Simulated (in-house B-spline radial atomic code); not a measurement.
# At³⁹⁺: excited configurations

Wanted: excitation energies of At³⁹⁺ as differences of total energies (ΔSCF).

Program: in-house B-spline radial atomic code version 1. Level of theory: Dirac-Hartree-Fock, average of configuration, Fermi nucleus, basis-set limit. These are calculated values, not measurements, unless marked.

### 1 What is computed

```
element       : astatine (Z = 85)
charge        : +39
electrons     : 46
configuration : [Kr] 4d10
Hamiltonian   : Dirac-Coulomb
nucleus       : Fermi, rms radius 5.539 fm
```

Outer shells as boxes (Hund's rule):

[Kr] 4d10
```
[Kr] core
4d [↑↓][↑↓][↑↓][↑↓][↑↓]
```

Settings of the run:

```ini
Z = 85
electrons = 46.0
configuration = [Kr] 4d10
hamiltonian = dirac
method = hf
spin_polarised = False
nucleus = fermi
rms_radius = 5.539118752509976
mass_number = 210
atomic_mass = 209.987147423
speed_of_light = 137.035999084
```

The reference is known from an earlier run: -22020.766836 hartree in all. Up to eight levels, counted from the top:

```csv
orbital,occupation,energy (eV),<r> (bohr)
3p3/2,4,-5088.82,0.1711
3d3/2,4,-4583.70,0.1483
3d5/2,6,-4458.46,0.1531
4s1/2,2,-2538.92,0.3416
4p1/2,2,-2396.85,0.3388
4p3/2,4,-2216.82,0.3642
4d3/2,4,-1986.90,0.3553
4d5/2,6,-1950.50,0.3628
```

### 2 [Kr] 4d9 7p1

The settings differ from step 1 so:

```diff
@@ -2,3 +2,3 @@
 electrons = 46.0
-configuration = [Kr] 4d10
+configuration = [Kr] 4d9 7p1
 hamiltonian = dirac
```

The program writes no log. Results of the run, from its result record (rounded, main fields):

```text
status: converged
scf [iteration, energy, orbital gradient]:
  - [1, -21873.2163429, 7.59]
  - [2, -21966.1317747, 1.26]
  - [3, -21968.8995803, 0.504]
  - [4, -21969.3571175, 0.202]
  - [5, -21969.4445238, 0.0405]
  - [6, -21969.4477227, 0.000566]
  - [7, -21969.4477234, 1.06e-05]
  - [8, -21969.4477234, 1.28e-07]
energy [hartree]: {"total": -21969.4477234, "kinetic": 26056.0738221, "nuclear": -52956.9148566, "coulomb": 5267.77867089, "exact_exchange": -336.385359749}
breit [hartree]: {"gaunt": 31.13983, "retardation": -3.275316, "frequency_dependence": -0.6796427}
qed [hartree]: {"self_energy": 24.27932, "uehling": -5.402397, "wichmann_kroll": 0.2608769}
recoil [hartree]: 0.03489803
total_with_corrections [hartree]: -21923.0901594
orbitals [hartree, bohr; first row names the columns]:
  - ["name", "occ", "eps", "<r>"]
  - ["1s1/2", 2.0, -3604.46, 0.015288]
  - ["2s1/2", 2.0, -710.50283, 0.063569]
  - ["2p1/2", 2.0, -684.49198, 0.052041]
  - ["2p3/2", 4.0, -588.86626, 0.061297]
  - ["3s1/2", 2.0, -222.70319, 0.16399]
  - ["3p1/2", 2.0, -211.09899, 0.15482]
  - ["3p3/2", 4.0, -188.93526, 0.17091]
  - ["3d3/2", 4.0, -170.41273, 0.14834]
  - ["3d5/2", 6.0, -165.79939, 0.15318]
  - ["4s1/2", 2.0, -94.760982, 0.34037]
  - ["4p1/2", 2.0, -89.518938, 0.33739]
  - ["4p3/2", 4.0, -82.839503, 0.36259]
  - ["4d3/2", 3.6, -74.493903, 0.353]
  - ["4d5/2", 5.4, -73.140295, 0.3604]
  - ["7p1/2", 0.33333, -21.335309, 1.3885]
  - ["7p3/2", 0.66667, -20.582696, 1.44]
sum_r [bohr^k]: {"-1": 623.0991, "1": 10.78636, "2": 5.244387}
energy_minus_base [hartree]: 51.3191127
energy_minus_base_with_corrections [hartree]: 51.2865583
```

Run time: 1.1 s. Hardware: 1 thread, shared host.

energy_minus_base is the energy less that of the reference run.

Radial density 4πr²n(r) and radial functions P(r) = rR(r):

```csv
r (bohr),4πr²n,4d5/2,7p3/2
0.00159,28.49,0.0001,0.0041
0.00243,48.10,0.0003,0.0089
0.00371,75.21,0.0011,0.0189
0.00567,105.1,0.0036,0.0387
0.00867,125.1,0.0116,0.0760
0.0133,122.3,0.0360,0.1387
0.0203,111.9,0.1028,0.2222
0.0310,133.8,0.2662,0.2855
0.0473,161.9,0.5906,0.2233
0.0724,134.3,1.0308,-0.0650
0.111,144.3,1.1489,-0.3774
0.169,115.7,0.2390,-0.1164
0.258,62.28,-1.3998,0.4950
0.395,57.43,-1.8041,-0.1363
0.604,7.209,-0.7019,-0.4208
0.923,0.6206,-0.0656,0.7767
1.41,1.012,-0.0008,-0.9678
2.16,0.1753,0.0000,-0.4429
3.30,4.348e-05,0.0000,-0.0073
5.04,6.203e-10,0.0000,0.0000
```

On the record's full grid the radial density has clear maxima near r = 0.011, 0.047, 0.14, 0.32, 1.4 bohr.

### 3 Run with [Ar] 3d10 4s2 4p5 4d10 6p1

The settings differ from step 2 so:

```diff
@@ -2,3 +2,3 @@
 electrons = 46.0
-configuration = [Kr] 4d9 7p1
+configuration = [Ar] 3d10 4s2 4p5 4d10 6p1
 hamiltonian = dirac
```

Results of the run:

```text
status: converged
scf [iteration, energy, orbital gradient]:
  - [1, -21870.9716422, 9.12]
  - [2, -21963.5184054, 1.22]
  - [3, -21966.3198956, 0.49]
  - [4, -21966.7813977, 0.197]
  - [5, -21966.8692927, 0.0392]
  - [6, -21966.8725309, 0.000719]
  - [7, -21966.8725317, 9.8e-06]
  - [8, -21966.8725317, 1.37e-07]
energy [hartree]: {"total": -21966.8725317, "kinetic": 26045.9682672, "nuclear": -52958.9656482, "coulomb": 5281.61624443, "exact_exchange": -335.491395156}
breit [hartree]: {"gaunt": 31.07804, "retardation": -3.266751, "frequency_dependence": -0.6749877}
qed [hartree]: {"self_energy": 24.26704, "uehling": -5.401363, "wichmann_kroll": 0.2608129}
recoil [hartree]: 0.03489478
total_with_corrections [hartree]: -21920.5748497
orbitals [hartree, bohr; first row names the columns]:
  - ["name", "occ", "eps", "<r>"]
  - ["1s1/2", 2.0, -3604.3398, 0.015288]
  - ["2s1/2", 2.0, -710.16831, 0.063566]
  - ["2p1/2", 2.0, -684.17634, 0.052041]
  - ["2p3/2", 4.0, -588.53055, 0.061299]
  - ["3s1/2", 2.0, -222.35827, 0.16402]
  - ["3p1/2", 2.0, -210.7366, 0.15499]
  - ["3p3/2", 4.0, -188.58121, 0.17114]
  - ["3d3/2", 4.0, -170.08534, 0.14816]
  - ["3d5/2", 6.0, -165.47401, 0.153]
  - ["4s1/2", 2.0, -94.314648, 0.34047]
  - ["4p1/2", 1.6667, -89.272975, 0.33729]
  - ["4p3/2", 3.3333, -82.60748, 0.36242]
  - ["4d3/2", 4.0, -74.116965, 0.35341]
  - ["4d5/2", 6.0, -72.766054, 0.36078]
  - ["6p1/2", 0.33333, -30.576156, 0.96522]
  - ["6p3/2", 0.66667, -29.286827, 1.0086]
sum_r [bohr^k]: {"-1": 623.1232, "1": 10.36382, "2": 4.095295}
energy_minus_base [hartree]: 53.8943044
energy_minus_base_with_corrections [hartree]: 53.8018681
```

Run time: 0.95 s. Hardware: 1 thread, shared host.

### 4 Configuration [Ar] 3d10 4s2 4p5 4d10 6g1

The settings differ from step 3 so:

```diff
@@ -2,3 +2,3 @@
 electrons = 46.0
-configuration = [Ar] 3d10 4s2 4p5 4d10 6p1
+configuration = [Ar] 3d10 4s2 4p5 4d10 6g1
 hamiltonian = dirac
```

Results of the run:

```text
status: converged
scf [iteration, energy, orbital gradient]:
  - [1, -21863.8358144, 9.07]
  - [2, -21956.957572, 1.2]
  - [3, -21959.7024618, 0.482]
  - [4, -21960.1568722, 0.194]
  - [5, -21960.2441764, 0.0381]
  - [6, -21960.2472915, 0.000745]
  - [7, -21960.2472923, 1.08e-05]
  - [8, -21960.2472923, 1.54e-07]
energy [hartree]: {"total": -21960.2472923, "kinetic": 26037.4059754, "nuclear": -52940.8490181, "coulomb": 5278.57506407, "exact_exchange": -335.379313645}
breit [hartree]: {"gaunt": 31.04976, "retardation": -3.262131, "frequency_dependence": -0.6739909}
qed [hartree]: {"self_energy": 24.2647, "uehling": -5.401255, "wichmann_kroll": 0.2608046}
recoil [hartree]: 0.0349164
total_with_corrections [hartree]: -21913.9744841
orbitals [hartree, bohr; first row names the columns]:
  - ["name", "occ", "eps", "<r>"]
  - ["1s1/2", 2.0, -3604.5354, 0.015288]
  - ["2s1/2", 2.0, -710.3003, 0.063564]
  - ["2p1/2", 2.0, -684.31839, 0.052039]
  - ["2p3/2", 4.0, -588.66268, 0.061296]
  - ["3s1/2", 2.0, -222.41927, 0.164]
  - ["3p1/2", 2.0, -210.80066, 0.15497]
  - ["3p3/2", 4.0, -188.63737, 0.17112]
  - ["3d3/2", 4.0, -170.15682, 0.14813]
  - ["3d5/2", 6.0, -165.54282, 0.15296]
  - ["4s1/2", 2.0, -94.32773, 0.34047]
  - ["4p1/2", 1.6667, -89.285668, 0.3373]
  - ["4p3/2", 3.3333, -82.619755, 0.36244]
  - ["4d3/2", 4.0, -74.137144, 0.35338]
  - ["4d5/2", 6.0, -72.785882, 0.36076]
  - ["6g7/2", 0.44444, -23.105068, 1.0371]
  - ["6g9/2", 0.55556, -23.079886, 1.0389]
sum_r [bohr^k]: {"-1": 622.9101, "1": 10.40711, "2": 4.213322}
energy_minus_base [hartree]: 60.5195438
energy_minus_base_with_corrections [hartree]: 60.4022336
```

It took 1.2 s on 1 thread, shared host.

### 5 [Ar] 3d10 4s2 4p5 4d10 5d1

The settings differ from step 4 so:

```diff
@@ -2,3 +2,3 @@
 electrons = 46.0
-configuration = [Ar] 3d10 4s2 4p5 4d10 6g1
+configuration = [Ar] 3d10 4s2 4p5 4d10 5d1
 hamiltonian = dirac
```

Results of the run:

```text
status: converged
scf [iteration, energy, orbital gradient]:
  - [1, -21883.2422808, 9.05]
  - [2, -21974.4369964, 1.21]
  - [3, -21977.7923476, 0.475]
  - [4, -21978.3284409, 0.187]
  - [5, -21978.4255241, 0.0409]
  - [6, -21978.4297499, 0.000816]
  - [7, -21978.4297513, 1.21e-05]
  - [8, -21978.4297513, 4.04e-07]
energy [hartree]: {"total": -21978.4297513, "kinetic": 26056.0094268, "nuclear": -53003.3584301, "coulomb": 5304.67253203, "exact_exchange": -335.753280077}
breit [hartree]: {"gaunt": 31.07545, "retardation": -3.266937, "frequency_dependence": -0.6739204}
qed [hartree]: {"self_energy": 24.26381, "uehling": -5.400991, "wichmann_kroll": 0.2607919}
recoil [hartree]: 0.0348972
total_with_corrections [hartree]: -21932.13665
orbitals [hartree, bohr; first row names the columns]:
  - ["name", "occ", "eps", "<r>"]
  - ["1s1/2", 2.0, -3603.7926, 0.015288]
  - ["2s1/2", 2.0, -709.5874, 0.063567]
  - ["2p1/2", 2.0, -683.59599, 0.052042]
  - ["2p3/2", 4.0, -587.94932, 0.061301]
  - ["3s1/2", 2.0, -221.82642, 0.16404]
  - ["3p1/2", 2.0, -210.19806, 0.15502]
  - ["3p3/2", 4.0, -188.05189, 0.17119]
  - ["3d3/2", 4.0, -169.54867, 0.14819]
  - ["3d5/2", 6.0, -164.93996, 0.15303]
  - ["4s1/2", 2.0, -93.864165, 0.34068]
  - ["4p1/2", 1.6667, -88.820896, 0.33754]
  - ["4p3/2", 3.3333, -82.165478, 0.36276]
  - ["4d3/2", 4.0, -73.683113, 0.35375]
  - ["4d5/2", 6.0, -72.335197, 0.36115]
  - ["5d3/2", 0.4, -41.590494, 0.65838]
  - ["5d5/2", 0.6, -41.070617, 0.66752]
sum_r [bohr^k]: {"-1": 623.6455, "1": 10.03973, "2": 3.492885}
energy_minus_base [hartree]: 42.3370848
energy_minus_base_with_corrections [hartree]: 42.2400677
```

It took 1 s on 1 thread, shared host.

### 6 [Kr] 4d9 8d1

The settings differ from step 5 so:

```diff
@@ -2,3 +2,3 @@
 electrons = 46.0
-configuration = [Ar] 3d10 4s2 4p5 4d10 5d1
+configuration = [Kr] 4d9 8d1
 hamiltonian = dirac
```

Results of the run:

```text
status: converged
scf [iteration, energy, orbital gradient]:
  - [1, -21866.721207, 7.61]
  - [2, -21959.7694448, 1.27]
  - [3, -21962.5354763, 0.508]
  - [4, -21962.9933095, 0.203]
  - [5, -21963.0807971, 0.0408]
  - [6, -21963.0840046, 0.000553]
  - [7, -21963.0840053, 1.23e-05]
  - [8, -21963.0840053, 1.78e-07]
energy [hartree]: {"total": -21963.0840053, "kinetic": 26048.7205691, "nuclear": -52932.9277877, "coulomb": 5257.44132969, "exact_exchange": -336.318116362}
breit [hartree]: {"gaunt": 31.12902, "retardation": -3.27365, "frequency_dependence": -0.6790656}
qed [hartree]: {"self_energy": 24.27793, "uehling": -5.402302, "wichmann_kroll": 0.2608705}
recoil [hartree]: 0.03488795
total_with_corrections [hartree]: -21916.736314
orbitals [hartree, bohr; first row names the columns]:
  - ["name", "occ", "eps", "<r>"]
  - ["1s1/2", 2.0, -3604.7312, 0.015288]
  - ["2s1/2", 2.0, -710.74567, 0.063568]
  - ["2p1/2", 2.0, -684.73815, 0.052041]
  - ["2p3/2", 4.0, -589.10898, 0.061297]
  - ["3s1/2", 2.0, -222.93249, 0.16399]
  - ["3p1/2", 2.0, -211.3279, 0.15482]
  - ["3p3/2", 4.0, -189.16307, 0.17091]
  - ["3d3/2", 4.0, -170.64417, 0.14833]
  - ["3d5/2", 6.0, -166.03043, 0.15318]
  - ["4s1/2", 2.0, -94.975136, 0.34035]
  - ["4p1/2", 2.0, -89.732517, 0.33736]
  - ["4p3/2", 4.0, -83.051127, 0.36256]
  - ["4d3/2", 3.6, -74.70952, 0.35293]
  - ["4d5/2", 5.4, -73.355311, 0.36032]
  - ["8d3/2", 0.4, -14.532812, 1.9958]
  - ["8d5/2", 0.6, -14.427498, 2.0108]
sum_r [bohr^k]: {"-1": 622.8169, "1": 11.36738, "2": 7.483326}
energy_minus_base [hartree]: 57.6828308
energy_minus_base_with_corrections [hartree]: 57.6404038
```

It took 1.1 s on 1 thread, shared host.

### 7 Energies above the reference

| net move | configuration | energy above the reference (eV) | with Breit, QED, recoil (eV) | largest <r> (bohr) |
| --- | --- | --- | --- | --- |
| 4p → 5d | [Ar] 3d10 4s2 4p5 4d10 5d1 | 1152.05 | 1149.41 | 0.668 |
| 4d → 7p | [Kr] 4d9 7p1 | 1396.46 | 1395.58 | 1.44 |
| 4p → 6p | [Ar] 3d10 4s2 4p5 4d10 6p1 | 1466.54 | 1464.02 | 1.01 |
| 4d → 8d | [Kr] 4d9 8d1 | 1569.63 | 1568.48 | 2.01 |
| 4p → 6g | [Ar] 3d10 4s2 4p5 4d10 6g1 | 1646.82 | 1643.63 | 1.04 |

Quantum defects of the promoted electron, δ = n − ζ/√(−2ε) with ζ = 40 and ε its orbital energy in hartree:

| promotion | δ |
| --- | --- |
| 4p → 5d | 0.598 |
| 4d → 7p | 0.803 |
| 4p → 6p | 0.811 |
| 4d → 8d | 0.564 |
| 4p → 6g | 0.114 |

**Reading.** The lowest of them is 4p → 5d at 1152.05 eV and the highest 4p → 6g at 1646.82 eV. Two partly filled shells share a symmetry and can mix in the average, which may lower the energy, for: 4p → 6p; 4d → 8d. These are averages over configurations, without correlation, not spectroscopic levels.
